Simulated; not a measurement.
# In: stress in a strained cell

In is deformed so: equal xx and yy strain of +3 %. What stress and forces result, by LAPW, PAW and all-electron datasets made for the crystal?

Program: an electronic-structure code. Level of theory: DFT PBEsol, scalar-relativistic. These are calculated values, not measurements.

**1. The structure to begin with**

Symmetry: R-3m, No. 166, trigonal system. The conventional cell has a = 3.339 Å, b = 3.339 Å, c = 24.622 Å, α = 90.00°, β = 90.00°, γ = 120.00°. Around In (site symmetry -3m) lie 12 In at 3.34 to 3.35 Å. In (site symmetry 3m) has 12 In at 3.34 to 3.35 Å as nearest neighbours.

As a file:

```
In
1.0
     1.66964    0.96397    8.20746
    -1.66964    0.96397    8.20746
     0.00000   -1.92793    8.20746
In
3
Direct
  0.00000 0.00000 0.00000
  0.77801 0.77801 0.77801
  0.22199 0.22199 0.22199
```

Atoms are numbered in the order of the input: In1, In2, In3.

**2. The deformed structure**

Space group R-3m before, R-3m after.

**3. LAPW, all electrons**

Contents of input.yaml:

```yaml
crystal:
  lattice:
    - [1.7197259211, 0.9928842235, 8.20746325]
    - [-1.7197259211, 0.9928842235, 8.20746325]
    - [0.0, -1.985768447, 8.20746325]
  atoms:
    - { symbol: In, position: [0.0, 0.0, 0.0] }
    - { symbol: In, position: [0.77801224, 0.77801224, 0.77801224] }
    - { symbol: In, position: [0.22198776, 0.22198776, 0.22198776] }
kpoints:
  mp_grid: { grid: [14, 14, 14] }
  band_path:
    path:
      - [0.0, 0.0, 0.0]
      - [0.5, 0.5, 0.5]
      - [0.8235769677, 0.1764230323, 0.5]
      - [0.5, -0.1764230323, 0.1764230323]
      - [0.5, 0.0, 0.0]
      - [0.0, 0.0, 0.0]
      - [0.3382115161, -0.3382115161, 0.0]
      - [0.6617884839, 0.0, 0.3382115161]
      - [0.5, 0.0, 0.5]
    npoints: 5
scf:
  occupations: { method: fermi_dirac, width: 0.05 }
hamiltonian:
  xc: pbesol
  pseudopotentials: { kind: all_electron, lapw: { basis_error: 0.0005 } }
output:
  forces: true
  stress: true
  eigenvalues: true
```

Command:

```sh
$ dft run input.yaml --threads 1 --pin off --max-ram 6144MiB --backend cpu --events-out ev --progress --plain --runs-dir out
```

Standard output:

```text
LAPW: plane waves up to 6.809 Å⁻¹, error target 5.0e-4 eV per atom; small_component_spin mean_spin; In in spheres of 1.686 Å, 21 of its electrons in bands, Dirac shells []
Engine: dft
Pseudopotentials: kind: all_electron
Pseudopotential: In, LAPW, valence charge 21, Koelling and Harmon's equation, gaussian nucleus
Functional definition: PBEsol
  exchange = pbesol_x
  correlation = pbesol_c
Crystal: 3 atoms, lattice volume = 84.085 Å³
Basis set: ecut = 176.6424153018638 eV, 455 PW (Γ), FFT grids on a1−a3, a2−a3, a3, exchange–correlation at level 2
Bands: 38, of which v1, the nominal top of the filled ones, is band 32 counted from 1 (31 counted from 0)
Symmetry: 12 space group operations
Space group: R-3m (ITA 166), of the structure as read, at distance tolerance 4.4e-5 Å
k-points: 288 of 2744
Non-local potential: In, projectors of the file, none
Initial density: superposition of atomic densities (chi_scale 0.1, normalization cell)
Initial wavefunctions: plane waves of lowest kinetic energy (no species holds an atomic orbital)
Functional: x = pbesol(κ = 0.804, μ = 0.12345679012345678), c = pbesol(β = 0.046)
iter 1 solved again at ethr=2.90e-5 eV; its pass at ethr=1.00e-1 eV (dr2=1.83e-2 eV) is discarded
SCF iter   1: F=—  HF=-479920.673323 eV  |F-HF|=—  |Δ(HF+E_count)|=         —  Δρ=5.30e-3  dr2=1.84e-2  ethr=2.90e-5  ⟨swp⟩=3.4  Hψ=76720  notcnv=0
preconditioner: auto → Kerker (q_TF=auto, 2.600 Å⁻¹)  [metal: Δε(μ)=0.007 eV  Ē_g=15.445 eV  σ=0.050 eV  W_gap=0.03  n_scr=30 (ndim 8)  ℏωp=25.3 eV  f_vac=0.000  D(μ)=1.67/eV (n_scr^D=4)]
SCF iter   2: F=—  HF=-479920.593517 eV  |F-HF|=—  |Δ(HF+E_count)|=   7.98e-2  Δρ=2.94e-3  dr2=7.36e-3  ethr=2.90e-5  ⟨swp⟩=2.0  Hψ=33750  notcnv=0
SCF iter   3: F=—  HF=-479920.586924 eV  |F-HF|=—  |Δ(HF+E_count)|=   6.59e-3  Δρ=1.95e-3  dr2=3.80e-3  ethr=1.17e-5  ⟨swp⟩=2.0  Hψ=33645  notcnv=0
SCF iter   4: F=—  HF=-479920.585838 eV  |F-HF|=—  |Δ(HF+E_count)|=   1.09e-3  Δρ=8.65e-4  dr2=9.77e-4  ethr=6.04e-6  ⟨swp⟩=2.0  Hψ=33644  notcnv=0
iter 5 solved again at ethr=1.02e-7 eV; its pass at ethr=1.55e-6 eV (dr2=6.44e-5 eV) is discarded
SCF iter   5: F=—  HF=-479920.585980 eV  |F-HF|=—  |Δ(HF+E_count)|=   1.42e-4  Δρ=2.09e-4  dr2=6.44e-5  ethr=1.02e-7  ⟨swp⟩=2.0  Hψ=56056  notcnv=0
SCF iter   6: F=—  HF=-479920.585982 eV  |F-HF|=—  |Δ(HF+E_count)|=   2.07e-6  Δρ=5.07e-5  dr2=2.93e-6  ethr=1.02e-7  ⟨swp⟩=2.0  Hψ=33644  notcnv=0
SCF iter   7: F=—  HF=-479920.585983 eV  |F-HF|=—  |Δ(HF+E_count)|=   1.71e-7  Δρ=1.39e-5  dr2=2.33e-7  ethr=4.65e-9  ⟨swp⟩=2.0  Hψ=33644  notcnv=0
SCF iter   8: F=—  HF=-479920.585983 eV  |F-HF|=—  |Δ(HF+E_count)|=   3.08e-8  Δρ=7.37e-6  dr2=2.14e-7  ethr=3.70e-10  ⟨swp⟩=2.0  Hψ=33644  notcnv=0
SCF iter   9: F=-479920.585982 eV  HF=-479920.585982 eV  |F-HF|=7.08e-8  |Δ(HF+E_count)|=   8.89e-8  Δρ=3.70e-6  dr2=5.48e-8  ethr=3.40e-10  ⟨swp⟩=2.0  Hψ=33644  notcnv=0
SCF 1 converged in 9 iterations: F = -479920.585982 eV  dr2 = 5.48e-8
NSCF: frozen V_eff on 41 k-points
SCF converged after 9 iterations
Free energy (F): -479920.585982 eV
Harris-Foulkes:  -479920.585982 eV  (|F-HF|=7.08e-8)
Internal energy: -479920.572584 eV  (E = F + TS)
E sigma→0 (E₀):  -479920.579283 eV
Entropy (-TS):   -0.013399 eV (-4.466 meV/atom)
Fermi energy:    12.218991 eV
--- Per-component energies (eV) ---
  E_band       = -1713.527648
  E_kinetic    = 503689.118375
  E_xc         = -12836.849808
  E_electrostatic = -970772.841151  (all electrons and nuclei)
  E_smearing   = -0.013399  (= −TS)
  E_closure    = 0.000000  (closes the sum)
  E_atoms      = -479911.786467  (free atoms, spherical and without spin; not in F)
  Σ components = -479920.585982   (vs F -479920.585982, Δ=0.00e0)
  Basis errors (estimates in eV, not in F): energy 1.1e-4 per atom: plane waves 1.0e-4 (5.3e-5 summed), levels above the bands 4.1e-48, relativity 7.0e-9, radial functions 2.0e-6, core shells 3.1e-10; eigenvalues (radial functions only) 6.6e-7; not estimated: angular momenta, meshes, grids; target (lapw.basis_error) 5.0e-4; muffin-tin radii In 1.686 Å
--- Forces (eV/Å), atoms counted from 1 ---
  atom   1  In    -0.00000000    -0.00000000     0.00000000
  atom   2  In     0.00000000    -0.00000000     0.00910281
  atom   3  In     0.00000000     0.00000000    -0.00910281
  max |Σ_I F_I| component: 2.89e-19 eV/Å
--- Stress (GPa, compression-positive) ---
       -3.208047       0.000000       0.000000
        0.000000      -3.208047      -0.000000
        0.000000      -0.000000      -2.741947
  P = ⅓ Tr σ = -3.0527 GPa (-30.527 kbar)
--- Band table (eV; the first three rows and the last of 288) ---
  k-point 0: bands = ["-102.9972", "-102.9905", "-102.9903", "-61.5171", "-61.5163", "-61.5163", "-61.5107", "-61.5107", "-61.5101", "-61.5101", "-61.5088", "-61.5054", "-2.2903", "-2.2857", "-2.2639", "-2.2639", "-2.2448", "-2.2365", "-2.2365", "-2.2299", "-2.2299", "-2.1570", "-2.1570", "-2.0349", "-2.0349", "-2.0254", "-2.0254", "3.1194", "5.5414", "5.5663", "13.0131", "13.0311", "20.1858", "20.1858", "20.2698", "20.2698", "21.6910", "21.6910"]
  k-point 1: bands = ["-102.9972", "-102.9905", "-102.9903", "-61.5171", "-61.5165", "-61.5164", "-61.5109", "-61.5108", "-61.5103", "-61.5102", "-61.5088", "-61.5054", "-2.2886", "-2.2869", "-2.2652", "-2.2547", "-2.2507", "-2.2270", "-2.2258", "-2.2234", "-2.2207", "-2.1606", "-2.1588", "-2.0455", "-2.0339", "-2.0287", "-2.0249", "3.2131", "5.5312", "5.7659", "12.8802", "13.3349", "18.8881", "19.4701", "19.6128", "20.0004", "21.1014", "21.9825"]
  k-point 2: bands = ["-102.9972", "-102.9904", "-102.9903", "-61.5170", "-61.5170", "-61.5165", "-61.5113", "-61.5109", "-61.5108", "-61.5103", "-61.5086", "-61.5055", "-2.3058", "-2.2923", "-2.2606", "-2.2439", "-2.2348", "-2.2182", "-2.2092", "-2.1995", "-2.1925", "-2.1635", "-2.1558", "-2.0650", "-2.0416", "-2.0317", "-2.0234", "3.4954", "5.6995", "6.1651", "12.9107", "13.8019", "16.8689", "17.7501", "18.7675", "19.2421", "19.9052", "21.0587"]
  k-point 287: bands = ["-102.9972", "-102.9905", "-102.9903", "-61.5172", "-61.5163", "-61.5163", "-61.5107", "-61.5107", "-61.5101", "-61.5101", "-61.5083", "-61.5057", "-2.3098", "-2.2632", "-2.2632", "-2.2589", "-2.2509", "-2.2404", "-2.2404", "-2.2308", "-2.2308", "-2.1213", "-2.1213", "-2.0999", "-2.0999", "-1.9920", "-1.9920", "3.7101", "3.7298", "8.1895", "9.2077", "18.2561", "18.3069", "19.7753", "19.7753", "21.1357", "21.1357", "21.2831"]
```

Wall time 2.1 min (1 thread of Arm Neoverse V2, shared host); peak memory 1.2 GiB.

This run gives: pressure -3.05 GPa; no gap; largest force 0.009 eV/Å.

**4. PAW with frozen cores**

Contents of input.yaml:

```yaml
crystal:
  lattice:
    - [1.7197259211, 0.9928842235, 8.20746325]
    - [-1.7197259211, 0.9928842235, 8.20746325]
    - [0.0, -1.985768447, 8.20746325]
  atoms:
    - { symbol: In, position: [0.0, 0.0, 0.0] }
    - { symbol: In, position: [0.77801224, 0.77801224, 0.77801224] }
    - { symbol: In, position: [0.22198776, 0.22198776, 0.22198776] }
kpoints:
  mp_grid: { grid: [14, 14, 14] }
scf:
  occupations: { method: fermi_dirac, width: 0.05 }
hamiltonian:
  xc: pbesol
  pseudopotentials: { kind: paw }
output:
  forces: true
  stress: true
  eigenvalues: true
  efg: { contact_densities: true }
```

Command:

```sh
$ dft run input.yaml --threads 1 --pin off --max-ram 6144MiB --backend cpu --events-out ev --progress --plain --runs-dir out
```

Standard output:

```text
basis.fft_grid_basis auto: the FFT boxes are laid along the combinations [[1, 0, -1], [0, 1, -1], [0, 0, 1]] of the cell's own vectors, 3.439, 3.439 and 8.444 Å long. The dense box has 24×24×60 points. Along the cell's own vectors, as sized, it would have 60×60×60, 6.25 times as many. Of the 12 symmetry operations that the crystal satisfies within crystal.symmetry.tolerance (time reversal apart; of a slab, those that keep its plane) the dense box along the cell's own vectors carries 12, and the one as laid loses 8 of those. basis.fft_grid_basis: typed keeps the cell's own vectors: state it where this run's energies or levels are differenced outside the engine with another run's, or held beside a run that keeps those vectors.
In: output.efg is read without spin–orbit coupling, which moves field gradients at and beside such atoms by some per cent and up to a factor of two; PAW files take it under magnetization.noncollinear and magnetization.spin_orbit
[... 1 set-up line as earlier in the session ...]
Pseudopotentials: kind: paw
Pseudopotential: In, paw, valence charge 13, recommended cutoff 420 eV (normal)
[... 3 set-up lines as earlier in the session ...]
Crystal: 3 atoms, lattice volume = 84.085 Å³
Basis set: ecut = 420 eV, 1617 PW (Γ), FFT grids on a1−a3, a2−a3, a3, exchange–correlation on 48×48×120 points (8 copies of the dense FFT grid, shifted against one another)
Bands: 24, of which v1, the nominal top of the filled ones, is band 20 counted from 1 (19 counted from 0)
[... 2 set-up lines as earlier in the session ...]
k-points: 288 of 2744
Non-local potential: In, projectors of the file, l = 0: 2, l = 1: 2, l = 2: 2, l = 3: 2
PAW form: soft (Blöchl's): semilocal exchange-correlation on the pseudo side does not see the compensation charge
PAW frozen core: In, regenerated for the run's functional, and the local potential with it (the file was generated under x = pbe(κ = 0.804, μ = 0.2195149727645171), c = pbe(β = 0.06672455060314922))
PAW one-centre angular grid: In, 590 points (default); XC on 64 Gauss nodes
Initial density: superposition of atomic densities (neutral atoms: chi_scale 0, normalization atom), corrected by the library's trained network
Initial wavefunctions: pseudopotential atomic-orbital guess
[... 1 set-up line as earlier in the session ...]
SCF iter   1: F=—  HF=-16576.137208 eV  |F-HF|=—  |Δ(HF+E_count)|=         —  Δρ=2.63e-3  dr2=6.08e-3  ethr=1.77e-3  ⟨swp⟩=6.0  Hψ=30850  notcnv=0
preconditioner: auto → Kerker (q_TF=auto, 2.400 Å⁻¹)  [metal: Δε(μ)=0.004 eV  Ē_g=14.826 eV  σ=0.050 eV  W_gap=0.02  n_scr=24 (ndim 8)  ℏωp=25.3 eV  f_vac=0.000  D(μ)=1.67/eV (n_scr^D=4)]
SCF iter   2: F=—  HF=-16576.130859 eV  |F-HF|=—  |Δ(HF+E_count)|=   6.35e-3  Δρ=1.31e-3  dr2=1.81e-3  ethr=1.56e-5  ⟨swp⟩=2.4  Hψ=14582  notcnv=0  defer=24
SCF iter   3: F=—  HF=-16576.130182 eV  |F-HF|=—  |Δ(HF+E_count)|=   6.78e-4  Δρ=5.28e-4  dr2=1.38e-4  ethr=4.63e-6  ⟨swp⟩=2.0  Hψ=12413  notcnv=0  defer=25
SCF iter   4: F=—  HF=-16576.130215 eV  |F-HF|=—  |Δ(HF+E_count)|=   3.32e-5  Δρ=5.23e-4  dr2=1.72e-4  ethr=3.53e-7  ⟨swp⟩=2.0  Hψ=12441  notcnv=0  defer=25
SCF iter   5: F=—  HF=-16576.130130 eV  |F-HF|=—  |Δ(HF+E_count)|=   8.44e-5  Δρ=9.86e-5  dr2=5.87e-6  ethr=3.53e-7  ⟨swp⟩=2.1  Hψ=11939  notcnv=0  defer=25
SCF iter   6: F=—  HF=-16576.130128 eV  |F-HF|=—  |Δ(HF+E_count)|=   2.65e-6  Δρ=4.32e-6  dr2=1.92e-8  ethr=2.56e-10  ⟨swp⟩=5.8  Hψ=37696  notcnv=0
SCF iter   7: F=-16576.130128 eV  HF=-16576.130128 eV  |F-HF|=2.79e-9  |Δ(HF+E_count)|=   2.73e-9  Δρ=2.07e-6  dr2=3.96e-9  ethr=4.93e-11  ⟨swp⟩=1.4  Hψ=20731  notcnv=0
SCF 1 converged in 7 iterations: F = -16576.130128 eV  dr2 = 3.96e-9
SCF converged after 7 iterations
Free energy (F): -16576.130128 eV
Harris-Foulkes:  -16576.130128 eV  (|F-HF|=2.79e-9)
Internal energy: -16576.116729 eV  (E = F + TS)
E sigma→0 (E₀):  -16576.123428 eV
Entropy (-TS):   -0.013399 eV (-4.466 meV/atom)
Fermi energy:    9.152265 eV
--- Per-component energies (eV) ---
  E_band       = -108.020686
  E_kinetic    = 722.336925
  E_local      = -3354.315288  (includes V_loc(G=0)·N_el)
  E_nonlocal   = 1101.953814
  E_hartree    = 1308.172397
  E_xc         = -641.242716
  E_vxc        = -299.941288  (∫ρ·V_xc dr)
  E_paw        = -12243.344139  (= ΣΔE_a)
  E_vpaw       = -894.397229  (= ΣTr[D̂ρ^β])
  E_aug_tail   = 0.000074  (compensation charges beyond the density's cutoff)
  E_ewald      = -3470.385502
  E_core_change = 0.707707  (= ΣΔE_core)
  E_smearing   = -0.013399  (= −TS)
  E_closure    = 0.000000  (closes the sum)
  Σ components = -16576.130128   (vs F -16576.130128, Δ=0.00e0)
--- Forces (eV/Å), atoms counted from 1 ---
  atom   1  In    -0.00000000     0.00000000     0.00000000
  atom   2  In     0.00000000    -0.00000000     0.00899295
  atom   3  In     0.00000000     0.00000000    -0.00899295
  max |Σ_I F_I| component: 2.11e-30 eV/Å
--- Stress (GPa, compression-positive) ---
       -3.212462       0.000000      -0.000000
        0.000000      -3.212462      -0.000000
        0.000000      -0.000000      -2.745579
  P = ⅓ Tr σ = -3.0568 GPa (-30.568 kbar)
--- PAW observables at the nuclei: V_zz in 10²¹ V/m², potentials from the cell's mean, atoms counted from 1 ---
  atom   1  In V_zz =    -0.647788   η = 0.0000   by run symmetry: allowed
            electrostatic potential = -7938.995929 V   contact ρ = 1131432.310433 e/Å³
  atom   2  In V_zz =    -1.406688   η = 0.0000   by run symmetry: allowed
            electrostatic potential = -7939.000978 V   contact ρ = 1131430.365546 e/Å³
  atom   3  In V_zz =    -1.406688   η = 0.0000   by run symmetry: allowed
            electrostatic potential = -7939.000978 V   contact ρ = 1131430.365546 e/Å³
--- Band table (eV; the first three rows and the last of 288) ---
  k-point 0: bands = ["-5.3595", "-5.3546", "-5.3332", "-5.3332", "-5.3139", "-5.3059", "-5.3059", "-5.2993", "-5.2993", "-5.2263", "-5.2263", "-5.1040", "-5.1040", "-5.0948", "-5.0948", "0.0530", "2.4748", "2.4997", "9.9464", "9.9643", "17.1190", "17.1190", "17.2032", "17.2032"]
  k-point 1: bands = ["-5.3579", "-5.3558", "-5.3345", "-5.3241", "-5.3198", "-5.2963", "-5.2952", "-5.2927", "-5.2901", "-5.2299", "-5.2282", "-5.1147", "-5.1030", "-5.0980", "-5.0943", "0.1467", "2.4647", "2.6993", "9.8135", "10.2682", "15.8213", "16.4033", "16.5460", "16.9337"]
  k-point 2: bands = ["-5.3750", "-5.3615", "-5.3299", "-5.3131", "-5.3041", "-5.2874", "-5.2784", "-5.2690", "-5.2619", "-5.2328", "-5.2252", "-5.1342", "-5.1108", "-5.1008", "-5.0927", "0.4290", "2.6329", "3.0985", "9.8440", "10.7351", "13.8022", "14.6833", "15.7007", "16.1753"]
  k-point 287: bands = ["-5.3788", "-5.3326", "-5.3326", "-5.3280", "-5.3198", "-5.3098", "-5.3098", "-5.3002", "-5.3002", "-5.1904", "-5.1904", "-5.1693", "-5.1693", "-5.0613", "-5.0613", "0.6437", "0.6633", "5.1227", "6.1411", "15.1893", "15.2402", "16.7086", "16.7086", "18.0685"]
```

Wall time 26 s (1 thread of Arm Neoverse V2, shared host); peak memory 0.67 GiB.

This run gives: pressure -3.06 GPa; no gap; largest force 0.009 eV/Å; Vzz In1 -0.65 (η = 0.00), In2 -1.41 (η = 0.00) (10²¹ V/m²).

(Continued in part 2 of 2.)
